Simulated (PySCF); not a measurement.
# B3LYP/STO-3G run of SbH2Cl (SMILES [H][Sb]([H])[Cl])

What is the vertical ionisation energy of SbH2Cl at B3LYP/STO-3G? 

Program for the calculation: PySCF 2.14.0.

6 further runs of the same task are left out: 6 set aside as unsound or not needed.

**1. The molecule**

The species is SbH2Cl (4 atoms), meant as a singlet with charge 0. SMILES: `[H][Sb]([H])[Cl]`. The shape comes from GFN2-xTB, which is rough for such elements, and wasn't checked as a minimum.

Bond lengths: Sb1–Cl4 2.339 Å, Sb1–H2 1.703 Å, Sb1–H3 1.703 Å. Angles: H2–Sb1–Cl4 92.2°, H3–Sb1–Cl4 92.3°, H2–Sb1–H3 87.7°.

**2. The energy at B3LYP/STO-3G**

File run.py:

```python
# SbH2Cl
from pyscf import gto, dft

mol = gto.Mole()
mol.atom = '''
Sb     0.109396     0.215070     1.538577
H      2.743334     0.228543    -0.309688
H     -1.077201     2.529172    -0.355779
Cl    -1.775530    -2.972785    -0.873110
'''
mol.basis = 'sto-3g'
mol.unit = 'bohr'
mol.spin = 0
mol.verbose = 4
mol.charge = 0
mol.max_memory = 1860
mol.build()

mf = dft.RKS(mol, xc='b3lyp')
mf.conv_tol = 1e-10
mf.grids.level = 5
mf.kernel()
if not mf.converged:
    mf = mf.newton().run(mf.mo_coeff, mf.mo_occ)

energy = mf.e_tot
print(f'total energy: {energy:.8f} hartree')
```

Run with:

```bash
OMP_NUM_THREADS=1 python run.py
```

What it wrote:

```text
PySCF version 2.14.0

[INPUT] num. atoms = 4
[INPUT] num. electrons = 70
[INPUT] charge = 0
[INPUT] spin (= nelec alpha-beta = 2S) = 0
[INPUT] symmetry False subgroup None
[INPUT] Mole.unit = bohr
[INPUT] Symbol           X                Y                Z      unit          X                Y                Z       unit  Magmom
[INPUT]  1 Sb     0.057889870166   0.113810142753   0.814179885646 AA    0.109396000000   0.215070000000   1.538577000000 Bohr   0.0
[INPUT]  2 H      1.451709834742   0.120939747315  -0.163879832095 AA    2.743334000000   0.228543000000  -0.309688000000 Bohr   0.0
[INPUT]  3 H     -0.570030220780   1.338380184897  -0.188270138924 AA   -1.077201000000   2.529172000000  -0.355779000000 Bohr   0.0
[INPUT]  4 Cl    -0.939570013305  -1.573130074965  -0.462029914626 AA   -1.775530000000  -2.972785000000  -0.873110000000 Bohr   0.0

nuclear repulsion = 234.209017594906
number of shells = 18
number of NR pGTOs = 114
number of NR cGTOs = 38
basis = sto-3g
ecp = {}

******** <class 'pyscf.dft.rks.RKS'> ********
method = RKS
initial guess = minao
damping factor = 0
level_shift factor = 0
DIIS = <class 'pyscf.scf.diis.CDIIS'>
diis_start_cycle = 1
diis_space = 8
diis_damp = 0
SCF conv_tol = 1e-10
SCF conv_tol_grad = None
SCF max_cycles = 50
direct_scf = True
direct_scf_tol = 1e-13
XC library pyscf.dft.libxc version 7.0.0
    S. Lehtola, C. Steigemann, M. J.T. Oliveira, and M. A.L. Marques.,  SoftwareX 7, 1–5 (2018)
XC functionals = b3lyp
    P. J. Stephens, F. J. Devlin, C. F. Chabalowski, and M. J. Frisch.,  J. Phys. Chem. 98, 11623 (1994)
radial grids:
    Treutler-Ahlrichs [JCP 102, 346 (1995); DOI:10.1063/1.469408] (M4) radial grids

becke partition: Becke, JCP 88, 2547 (1988); DOI:10.1063/1.454033
pruning grids: <function nwchem_prune>
grids dens level: 5
symmetrized grids: False
atomic radii adjust function: <function treutler_atomic_radii_adjust>
small_rho_cutoff = 0
Set gradient conv threshold to 1e-05
Initial guess from minao.
tot grids = 137136
init E= -6691.49085312725
  HOMO = -0.530927867856358  LUMO = -0.325450705214381  gap/eV = 5.59132
cycle= 1 E= -6709.80813875695  delta_E= -18.3  |g|= 0.288  |ddm|= 2.43
  HOMO = -0.159315278385836  LUMO = 0.0792765209765845  gap/eV = 6.49241
cycle= 2 E= -6709.83064520445  delta_E= -0.0225  |g|= 0.148  |ddm|= 0.952
  HOMO = -0.187228146332095  LUMO = 0.0517223115759851  gap/eV = 6.50217
cycle= 3 E= -6709.84378128829  delta_E= -0.0131  |g|= 0.0187  |ddm|= 0.431
  HOMO = -0.185015310024367  LUMO = 0.0538781065703222  gap/eV = 6.50062
cycle= 4 E= -6709.84399186957  delta_E= -0.000211  |g|= 0.00132  |ddm|= 0.0477
  HOMO = -0.185033346968321  LUMO = 0.0539015631706141  gap/eV = 6.50175
cycle= 5 E= -6709.84399314904  delta_E= -1.28e-06  |g|= 0.000291  |ddm|= 0.0053
  HOMO = -0.185039884962869  LUMO = 0.0538788721571638  gap/eV = 6.50131
cycle= 6 E= -6709.84399321581  delta_E= -6.68e-08  |g|= 2.86e-05  |ddm|= 0.00116
  HOMO = -0.185038928100021  LUMO = 0.0538799869513973  gap/eV = 6.50131
cycle= 7 E= -6709.84399321663  delta_E= -8.13e-10  |g|= 7.14e-07  |ddm|= 0.00014
  HOMO = -0.185038800738494  LUMO = 0.0538799834205308  gap/eV = 6.50131
cycle= 8 E= -6709.84399321663  delta_E= -7.28e-12  |g|= 4.1e-08  |ddm|= 2.4e-06
  HOMO = -0.185038808420627  LUMO = 0.0538799794261238  gap/eV = 6.50131
Extra cycle  E= -6709.84399321663  delta_E= 3.64e-12  |g|= 2.16e-08  |ddm|= 2.07e-07
converged SCF energy = -6709.84399321663
total energy: -6709.84399322 hartree
```

Run time: 4.5 s. Hardware: 1 thread of Arm Neoverse V1, shared host; peak memory 0.27 GiB.

**3. The doublet cation, same level**

File calc.py:

```python
from pyscf import gto, dft

molecule = gto.M(
    atom=[
    ('Sb', (0.057890, 0.113810, 0.814180)),
    ('H', (1.451710, 0.120940, -0.163880)),
    ('H', (-0.570030, 1.338380, -0.188270)),
    ('Cl', (-0.939570, -1.573130, -0.462030)),
],
    basis='sto-3g',
    spin=1,
    max_memory=1860,
    verbose=4,
    charge=1,
)

calc0 = dft.UKS(molecule)
calc0.xc = 'b3lyp'
calc0.grids.level = 5
calc0.conv_tol = 1e-10
calc0.kernel()
if not calc0.converged:
    calc0 = calc0.newton().run(calc0.mo_coeff, calc0.mo_occ)

e_final = calc0.e_tot
print(f'total energy: {e_final:.8f} hartree')
```

Run with:

```bash
OMP_NUM_THREADS=1 python calc.py
```

What it wrote:

```text
PySCF version 2.14.0

[INPUT] num. atoms = 4
[INPUT] num. electrons = 69
[INPUT] charge = 1
[INPUT] spin (= nelec alpha-beta = 2S) = 1
[INPUT] symmetry False subgroup None
[INPUT] Mole.unit = angstrom
[INPUT] Symbol           X                Y                Z      unit          X                Y                Z       unit  Magmom
[INPUT]  1 Sb     0.057890000000   0.113810000000   0.814180000000 AA    0.109396245351   0.215069730237   1.538577216098 Bohr   0.0
[INPUT]  2 H      1.451710000000   0.120940000000  -0.163880000000 AA    2.743334312292   0.228543477505  -0.309688317294 Bohr   0.0
[INPUT]  3 H     -0.570030000000   1.338380000000  -0.188270000000 AA   -1.077200582786   2.529171650595  -0.355778737472 Bohr   0.0
[INPUT]  4 Cl    -0.939570000000  -1.573130000000  -0.462030000000 AA   -1.775529974858  -2.972784858337  -0.873110161333 Bohr   0.0

[... 41 lines left out ...]
WARN: HOMO -0.530927877719746 >= LUMO -0.530927877719772
[... 42 lines left out ...]
converged SCF energy = -6709.54785941455  <S^2> = 0.75169367  2S+1 = 2.001693
total energy: -6709.54785941 hartree
```

Wall time 8.7 s (1 thread of Arm Neoverse V1, shared host); peak memory 0.28 GiB.

**4. Summary of results**

Level: B3LYP/STO-3G.

```
                                          quantity           value
                      singlet SbH2Cl: total energy  -6709.84399 Eh
                     singlet SbH2Cl: dipole moment          2.58 D
                       singlet SbH2Cl: HOMO energy        -5.04 eV
                       singlet SbH2Cl: LUMO energy         1.47 eV
                     singlet SbH2Cl: HOMO–LUMO gap         6.50 eV
                      doublet cation: total energy  -6709.54786 Eh
doublet cation: HOMO energy (highest over α and β)       -13.47 eV
 doublet cation: LUMO energy (lowest over α and β)       -11.04 eV
                              doublet cation: ⟨S²⟩           0.752
vertical ionisation energy (to the doublet cation)        8.058 eV
```

**Reading.** Removing an electron at fixed nuclei costs 8.06 eV (186 kcal/mol). −ε(HOMO) before ionisation, 5.04 eV, is 3.02 eV below this ionisation energy. In a minimal basis such a difference can be off by several eV, whatever the method. Mulliken charges (singlet SbH2Cl) run from -0.34 on Cl4 to +0.53 on Sb1. Relativity is left out (singlet SbH2Cl) although the molecule holds a heavy atom. Relativity is left out (doublet cation) although the molecule holds a heavy atom.
